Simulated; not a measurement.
**MgF2: stress in a strained cell**

Aim: deform MgF2 (equal xy, yz and zx engineering shear strains of -3 %) and compute stress, forces and field gradients with LAPW, PAW and all-electron datasets made for the crystal.

Method: DFT PBE, scalar-relativistic.

## Step 1: The structure to begin with

It takes space group P4_2/mnm (No. 136, tetragonal). Conventional cell: a = 4.621 Å, b = 4.621 Å, c = 3.016 Å, α = 90.00°, β = 90.00°, γ = 90.00°. Mg (site symmetry mmm) is surrounded by 6 F at 1.98 Å. Around F (site symmetry m2m) lie 3 Mg at 1.98 Å.

Structure file:

```
Mg F
1.0
     4.62130    0.00000    0.00000
     0.00000    4.62130    0.00000
     0.00000    0.00000    3.01590
Mg F
2 4
Direct
  0.00000 0.00000 0.00000
  0.50000 0.50000 0.50000
  0.30280 0.30280 0.00000
  0.19720 0.80280 0.50000
  0.69720 0.69720 0.00000
  0.80280 0.19720 0.50000
```

Atoms are numbered in the order of the input: Mg1, Mg2, F3, F4, F5, F6.

## Step 2: After the deformation

Space group P4_2/mnm before, C2/m after.

## Step 3: Full-potential LAPW

Input file input.yaml:

```yaml
crystal:
  lattice:
    - [4.6213, -0.0693195, -0.0693195]
    - [-0.0693195, 4.6213, -0.0693195]
    - [-0.0452385, -0.0452385, 3.0159]
  atoms:
    - { symbol: Mg, position: [0.0, 0.0, 0.0] }
    - { symbol: Mg, position: [0.5, 0.5, 0.5] }
    - { symbol: F, position: [0.3028, 0.3028, 0.0] }
    - { symbol: F, position: [0.1972, 0.8028, 0.5] }
    - { symbol: F, position: [0.6972, 0.6972, 0.0] }
    - { symbol: F, position: [0.8028, 0.1972, 0.5] }
kpoints:
  mp_grid: { grid: [5, 5, 7] }
  band_path:
    path:
      - [0.0, 0.0, 0.0]
      - [0.0, 0.0, 0.5]
      - [-0.49157743, 0.49157743, 0.5]
      - [-0.50842257, -0.49157743, 0.5]
      - [-0.5, -0.5, 0.5]
      - [0.0, 0.0, 0.0]
      - [-0.5, 0.5, 0.0]
      - [-0.5, 0.0, 0.5]
      - [0.0, 0.0, 0.0]
    npoints: 5
scf:
  occupations: { method: fermi_dirac, width: 0.02 }
hamiltonian:
  xc: pbe
  pseudopotentials: { kind: all_electron, lapw: { basis_error: 0.001 } }
output:
  forces: true
  stress: true
  eigenvalues: true
```

Launch:

```sh
$ dft run input.yaml --threads 2 --pin off --max-ram 6144MiB --backend cpu --events-out ev --progress --plain --runs-dir out
```

Standard output, cut to the lines that bear on the results:

```text
LAPW: plane waves up to 10.132 Å⁻¹, error target 1.0e-3 eV per atom; small_component_spin mean_spin; F in spheres of 0.950 Å, 7 of its electrons in bands, Dirac shells []; Mg in spheres of 0.979 Å, 10 of its electrons in bands, Dirac shells []
[...]
Pseudopotentials: kind: all_electron
Pseudopotential: Mg, LAPW, valence charge 10, Koelling and Harmon's equation, gaussian nucleus
Pseudopotential: F, LAPW, valence charge 7, Koelling and Harmon's equation, gaussian nucleus
Functional definition: PBE
[...]
Crystal: 6 atoms, lattice volume = 64.365 Å³
Basis set: ecut = 391.10416597450325 eV, 1141 PW (Γ), exchange–correlation at level 2
Bands: 30, of which v1, the nominal top of the filled ones, is band 24 counted from 1 (23 counted from 0)
Symmetry: 4 space group operations
Space group: C2/m (ITA 12), of the structure as read, at distance tolerance 4.0e-5 Å
k-points: 54 of 175
[...]
SCF iter   1: F=—  HF=-21790.358254 eV  |F-HF|=—  |Δ(HF+E_count)|=         —  Δρ=7.48e-2  dr2=3.46e0  ethr=7.21e-3  ⟨swp⟩=2.0  Hψ=10657  notcnv=0
[...]
the basis was enlarged: its passes take 675.3 KiB over the memory plan, 2 of 2 planned eigensolver slots
[...]
SCF iter   9: F=-21787.828657 eV  HF=-21787.828657 eV  |F-HF|=7.94e-9  |Δ(HF+E_count)|=   3.06e-8  Δρ=2.96e-6  dr2=4.73e-9  ethr=1.50e-10  ⟨swp⟩=3.0  Hψ=4863  notcnv=0
[...]
NSCF: frozen V_eff on 41 k-points
SCF converged after 9 iterations
Free energy (F): -21787.828657 eV
[...]
E sigma→0 (E₀):  -21787.828657 eV
Fermi energy:    6.020407 eV
[...]
--- Forces (eV/Å), atoms counted from 1 ---
  atom   1  Mg     0.00000000     0.00000000     0.00000000
  atom   2  Mg     0.00000000    -0.00000000     0.00000000
  atom   3  F     -0.04248019    -0.04248019    -0.22119501
  atom   4  F      0.05074747    -0.05074747    -0.00000000
  atom   5  F      0.04248019     0.04248019     0.22119501
  atom   6  F     -0.05074747     0.05074747     0.00000000
[...]
--- Stress (GPa, compression-positive) ---
        5.916872       3.236197       2.209173
        3.236197       5.916872       2.209173
        2.209173       2.209173       7.921711
  P = ⅓ Tr σ = 6.5852 GPa (65.852 kbar)
--- Band table (eV; the first three rows and the last of 54) ---
[...]
```

Wall time 33 s (2 threads of Arm Neoverse V1, shared host); peak memory 0.58 GiB.

This run gives: pressure 6.59 GPa; gap 7.22 eV, direct at Γ; largest force 0.229 eV/Å.

## Step 4: PAW on the default files

Input file input.yaml:

```yaml
crystal:
  lattice:
    - [4.6213, -0.0693195, -0.0693195]
    - [-0.0693195, 4.6213, -0.0693195]
    - [-0.0452385, -0.0452385, 3.0159]
  atoms:
    - { symbol: Mg, position: [0.0, 0.0, 0.0] }
    - { symbol: Mg, position: [0.5, 0.5, 0.5] }
    - { symbol: F, position: [0.3028, 0.3028, 0.0] }
    - { symbol: F, position: [0.1972, 0.8028, 0.5] }
    - { symbol: F, position: [0.6972, 0.6972, 0.0] }
    - { symbol: F, position: [0.8028, 0.1972, 0.5] }
kpoints:
  mp_grid: { grid: [5, 5, 7] }
scf:
  occupations: { method: fermi_dirac, width: 0.02 }
hamiltonian:
  xc: pbe
  pseudopotentials: { kind: paw }
output:
  forces: true
  stress: true
  eigenvalues: true
  efg: { contact_densities: true }
  write_density: true
  write_potential: true
  elf: true
  volumetric_format: npy
```

Launch:

```sh
$ dft run input.yaml --threads 2 --pin off --max-ram 6144MiB --backend cpu --events-out ev --progress --plain --runs-dir out
```

Standard output:

```text
Engine: dft
Pseudopotentials: kind: paw
Pseudopotential: Mg, paw, valence charge 10, recommended cutoff 420 eV (normal)
Pseudopotential: F, paw, valence charge 7, recommended cutoff 420 eV (normal)
[... 1 set-up line as earlier in the session ...]
  parameter kappa = 0.804
  parameter beta = 0.06672455060314922
  exchange = pbe_x(kappa = kappa, mu = beta*pi^2/3)
  correlation = pbe_c(beta = beta)
Crystal: 6 atoms, lattice volume = 64.365 Å³
Basis set: ecut = 420 eV, 1245 PW (Γ), exchange–correlation on 64×64×48 points (8 copies of the dense FFT grid, shifted against one another)
Bands: 30, of which v1, the nominal top of the filled ones, is band 24 counted from 1 (23 counted from 0)
[... 2 set-up lines as earlier in the session ...]
k-points: 54 of 175
Non-local potential: Mg, projectors of the file, l = 0: 3, l = 1: 2, l = 2: 1
Non-local potential: F, projectors of the file, l = 0: 2, l = 1: 2, l = 2: 1
PAW form: soft (Blöchl's): semilocal exchange-correlation on the pseudo side does not see the compensation charge
PAW one-centre angular grid: Mg, 110 points (default); XC on 64 Gauss nodes
PAW one-centre angular grid: F, 110 points (default); XC on 64 Gauss nodes
Initial density: superposition of atomic densities (neutral atoms: chi_scale 0, normalization atom), corrected by the library's trained network
Initial wavefunctions: pseudopotential atomic-orbital guess
Functional: x = pbe(κ = 0.804, μ = 0.2195149727645171), c = pbe(β = 0.06672455060314922)
SCF iter   1: F=—  HF=-7090.989691 eV  |F-HF|=—  |Δ(HF+E_count)|=         —  Δρ=7.22e-4  dr2=2.06e-4  ethr=1.77e-3  ⟨swp⟩=6.1  Hψ=7429  notcnv=0
preconditioner: auto → Resta (q_TF=auto, 2.598 Å⁻¹)  ε∞=2.7  [insulator: Δε(μ)=7.222 eV  Ē_g=19.890 eV  σ=0.020 eV  W_gap=1.00  n_scr=18 (ndim 8)  ℏωp=26.2 eV  f_vac=0.087  D(μ)=0.00/eV (n_scr^D=0)  ε∞_Penn≈2.7]
SCF iter   2: F=—  HF=-7090.989626 eV  |F-HF|=—  |Δ(HF+E_count)|=   6.52e-5  Δρ=4.13e-4  dr2=8.12e-5  ethr=4.29e-7  ⟨swp⟩=2.4  Hψ=3434  notcnv=0  defer=35
SCF iter   3: F=—  HF=-7090.989834 eV  |F-HF|=—  |Δ(HF+E_count)|=   2.08e-4  Δρ=2.16e-4  dr2=2.13e-5  ethr=1.69e-7  ⟨swp⟩=2.0  Hψ=2266  notcnv=0  defer=35
SCF iter   4: F=—  HF=-7090.989830 eV  |F-HF|=—  |Δ(HF+E_count)|=   3.60e-6  Δρ=4.41e-5  dr2=1.04e-6  ethr=4.44e-8  ⟨swp⟩=2.0  Hψ=2269  notcnv=0  defer=35
SCF iter   5: F=—  HF=-7090.989831 eV  |F-HF|=—  |Δ(HF+E_count)|=   9.16e-7  Δρ=2.25e-5  dr2=1.83e-7  ethr=2.17e-9  ⟨swp⟩=2.0  Hψ=2790  notcnv=0  defer=35
SCF iter   6: F=-7090.989831 eV  HF=-7090.989831 eV  |F-HF|=9.51e-9  |Δ(HF+E_count)|=   3.07e-7  Δρ=6.86e-6  dr2=1.88e-8  ethr=2.08e-10  ⟨swp⟩=11.4  Hψ=11456  notcnv=0
SCF 1 converged in 6 iterations: F = -7090.989831 eV  dr2 = 1.88e-8
SCF converged after 6 iterations
Free energy (F): -7090.989831 eV
Harris-Foulkes:  -7090.989831 eV  (|F-HF|=9.51e-9)
Internal energy: -7090.989831 eV  (E = F + TS)
E sigma→0 (E₀):  -7090.989831 eV
Fermi energy:    6.197962 eV
--- Per-component energies (eV) ---
  E_band       = -811.586468
  E_kinetic    = 988.606435
  E_local      = -5291.153440  (includes V_loc(G=0)·N_el)
  E_nonlocal   = 484.062375
  E_hartree    = 1908.255108
  E_xc         = -381.210824
  E_vxc        = -489.185718  (∫ρ·V_xc dr)
  E_paw        = -1387.832359  (= ΣΔE_a)
  E_vpaw       = -320.432467  (= ΣTr[D̂ρ^β])
  E_aug_tail   = 0.008272  (compensation charges beyond the density's cutoff)
  E_ewald      = -3411.725397
  E_smearing   = -0.000000  (= −TS)
  E_closure    = 0.000000  (closes the sum)
  Σ components = -7090.989831   (vs F -7090.989831, Δ=0.00e0)
--- Forces (eV/Å), atoms counted from 1 ---
  atom   1  Mg    -0.00000000     0.00000000     0.00000000
  atom   2  Mg     0.00000000    -0.00000000     0.00000000
  atom   3  F     -0.04050805    -0.04050805    -0.22073738
  atom   4  F      0.04915001    -0.04915001    -0.00000000
  atom   5  F      0.04050805     0.04050805     0.22073738
  atom   6  F     -0.04915001     0.04915001     0.00000000
  max |Σ_I F_I| component: 6.94e-18 eV/Å
--- Stress (GPa, compression-positive) ---
        5.893116       3.231149       2.211727
        3.231149       5.893116       2.211727
        2.211728       2.211728       7.906856
  P = ⅓ Tr σ = 6.5644 GPa (65.644 kbar)
--- PAW observables at the nuclei: V_zz in 10²¹ V/m², potentials from the cell's mean, atoms counted from 1 ---
  atom   1  Mg V_zz =    +0.737632   η = 0.8444   by run symmetry: allowed
            electrostatic potential = -1100.815322 V   contact ρ = 7795.545773 e/Å³
  atom   2  Mg V_zz =    -1.233554   η = 0.4897   by run symmetry: allowed
            electrostatic potential = -1100.730624 V   contact ρ = 7795.510409 e/Å³
  atom   3  F  V_zz =    -4.760461   η = 0.3253   by run symmetry: allowed
            electrostatic potential = -736.256321 V   contact ρ = 3125.360761 e/Å³
  atom   4  F  V_zz =    -4.956309   η = 0.4740   by run symmetry: allowed
            electrostatic potential = -736.406197 V   contact ρ = 3125.512027 e/Å³
  atom   5  F  V_zz =    -4.760461   η = 0.3253   by run symmetry: allowed
            electrostatic potential = -736.256321 V   contact ρ = 3125.360761 e/Å³
  atom   6  F  V_zz =    -4.956309   η = 0.4740   by run symmetry: allowed
            electrostatic potential = -736.406197 V   contact ρ = 3125.512027 e/Å³
--- Band table (eV; the first three rows and the last of 54) ---
  k-point 0: bands = ["-68.2246", "-68.1472", "-35.0063", "-34.9802", "-34.9708", "-34.9175", "-34.9095", "-34.8948", "-18.2414", "-17.4827", "-17.2794", "-17.2538", "-1.5623", "0.0132", "0.3961", "0.4457", "0.6957", "0.7152", "1.2191", "1.4955", "1.8659", "2.2092", "2.3037", "2.5830", "9.8120", "14.9271", "15.0302", "16.5419", "17.1253", "18.3625"]
  k-point 1: bands = ["-68.2241", "-68.1467", "-35.0040", "-34.9804", "-34.9794", "-34.9156", "-34.9120", "-34.9012", "-18.1635", "-17.4721", "-17.2837", "-17.2409", "-1.4304", "0.1544", "0.4302", "0.4731", "0.5669", "0.6242", "1.0530", "1.3032", "1.4897", "2.1329", "2.2387", "2.4836", "10.4202", "15.3844", "15.4870", "16.7981", "17.1683", "18.3628"]
  k-point 2: bands = ["-68.2230", "-68.1456", "-35.0056", "-34.9953", "-34.9775", "-34.9284", "-34.9113", "-34.9046", "-17.9639", "-17.4478", "-17.3162", "-17.2116", "-1.0825", "0.0753", "0.3606", "0.4648", "0.5455", "0.6186", "0.7683", "0.8902", "0.9754", "1.9173", "2.0733", "2.1846", "11.8870", "16.4418", "16.5455", "16.7337", "17.3585", "18.3783"]
  k-point 53: bands = ["-68.2220", "-68.1447", "-35.0217", "-34.9924", "-34.9767", "-34.9438", "-34.9079", "-34.9047", "-17.6719", "-17.4784", "-17.3580", "-17.2414", "-1.1549", "-1.0948", "-0.4382", "-0.3540", "0.8045", "1.0543", "1.0725", "1.3952", "1.7558", "1.9376", "2.0705", "2.1208", "15.1450", "15.9684", "16.0306", "16.4230", "17.4849", "17.5718"]
```

Wall time 3.9 s (2 threads of Arm Neoverse V1, shared host); peak memory 0.39 GiB.

Read from it: pressure 6.56 GPa; gap on the k mesh 7.23 eV (an odd mesh misses the zone boundary); largest force 0.228 eV/Å; Vzz Mg1 0.74 (η = 0.84), Mg2 -1.23 (η = 0.49), F3 -4.76 (η = 0.33), F4 -4.96 (η = 0.47) (10²¹ V/m²).

The fields are shown in the conventional cell of this run's space group, carried over from its grid by interpolation.

Density in a lattice plane of the grid's cell (edges 6.44 and 6.63 Å, at 0.000 of the third edge), which holds Mg and F.

Ten even steps from ' ' (0.02 e/Å³) to '@' (31.44 e/Å³):
```
==::        ..::..              ..::..        ::
                                                
                                                
                                                
                                                
                                                
                                                
                                                
        ..::..        ::==::        ..::..      
      ..--==::      ..++@@++..      ::==--..    
        ..::..        ::==::        ..::..      
                                                
                                                
                                                
                                                
                                                
                                                
                                                
==::        ..::..              ..::..        ::
@@++..      ::==--..          ..--==::      ..++
```
Columns run along the first of these edges and rows up along the second, over one cell in 24 and 20 even steps from the bottom left corner. Atoms in the plane (fractional): Mg at (0.00, 0.00), Mg at (0.50, 0.50), F at (0.30, 0.00), F at (0.80, 0.50), F at (0.20, 0.50), F at (0.70, 0.00).

ELF in the same plane.

Values, 12 rows by 12 columns:
```
0.38 0.12 0.38 0.80 0.81 0.58 0.04 0.58 0.81 0.80 0.38 0.12
0.02 0.02 0.05 0.31 0.32 0.07 0.01 0.07 0.32 0.31 0.05 0.02
0.02 0.01 0.01 0.01 0.01 0.01 0.02 0.01 0.01 0.01 0.01 0.01
0.01 0.07 0.32 0.31 0.05 0.02 0.02 0.02 0.05 0.31 0.32 0.07
0.04 0.58 0.81 0.80 0.38 0.12 0.38 0.12 0.38 0.80 0.81 0.58
0.05 0.74 0.54 0.70 0.51 0.35 0.17 0.35 0.51 0.70 0.54 0.74
0.04 0.58 0.81 0.80 0.38 0.12 0.38 0.12 0.38 0.80 0.81 0.58
0.01 0.07 0.32 0.31 0.05 0.02 0.02 0.02 0.05 0.31 0.32 0.07
0.02 0.01 0.01 0.01 0.01 0.01 0.02 0.01 0.01 0.01 0.01 0.01
0.02 0.02 0.05 0.31 0.32 0.07 0.01 0.07 0.32 0.31 0.05 0.02
0.38 0.12 0.38 0.80 0.81 0.58 0.04 0.58 0.81 0.80 0.38 0.12
0.17 0.35 0.51 0.70 0.54 0.74 0.05 0.74 0.54 0.70 0.51 0.35
```
Columns run along the first of these edges and rows up along the second, over one cell in 12 and 12 even steps from the bottom left corner. Atoms in the plane (fractional): Mg at (0.00, 0.00), Mg at (0.50, 0.50), F at (0.30, 0.00), F at (0.80, 0.50), F at (0.20, 0.50), F at (0.70, 0.00).

Both are smooth fields of the valence electrons: close to the nuclei they are not physical.

Maxima of ELF outside the ion cores: 0.82 in the shell around F, 0.6 Å from F.

(Part 1 of 2 ends here.)
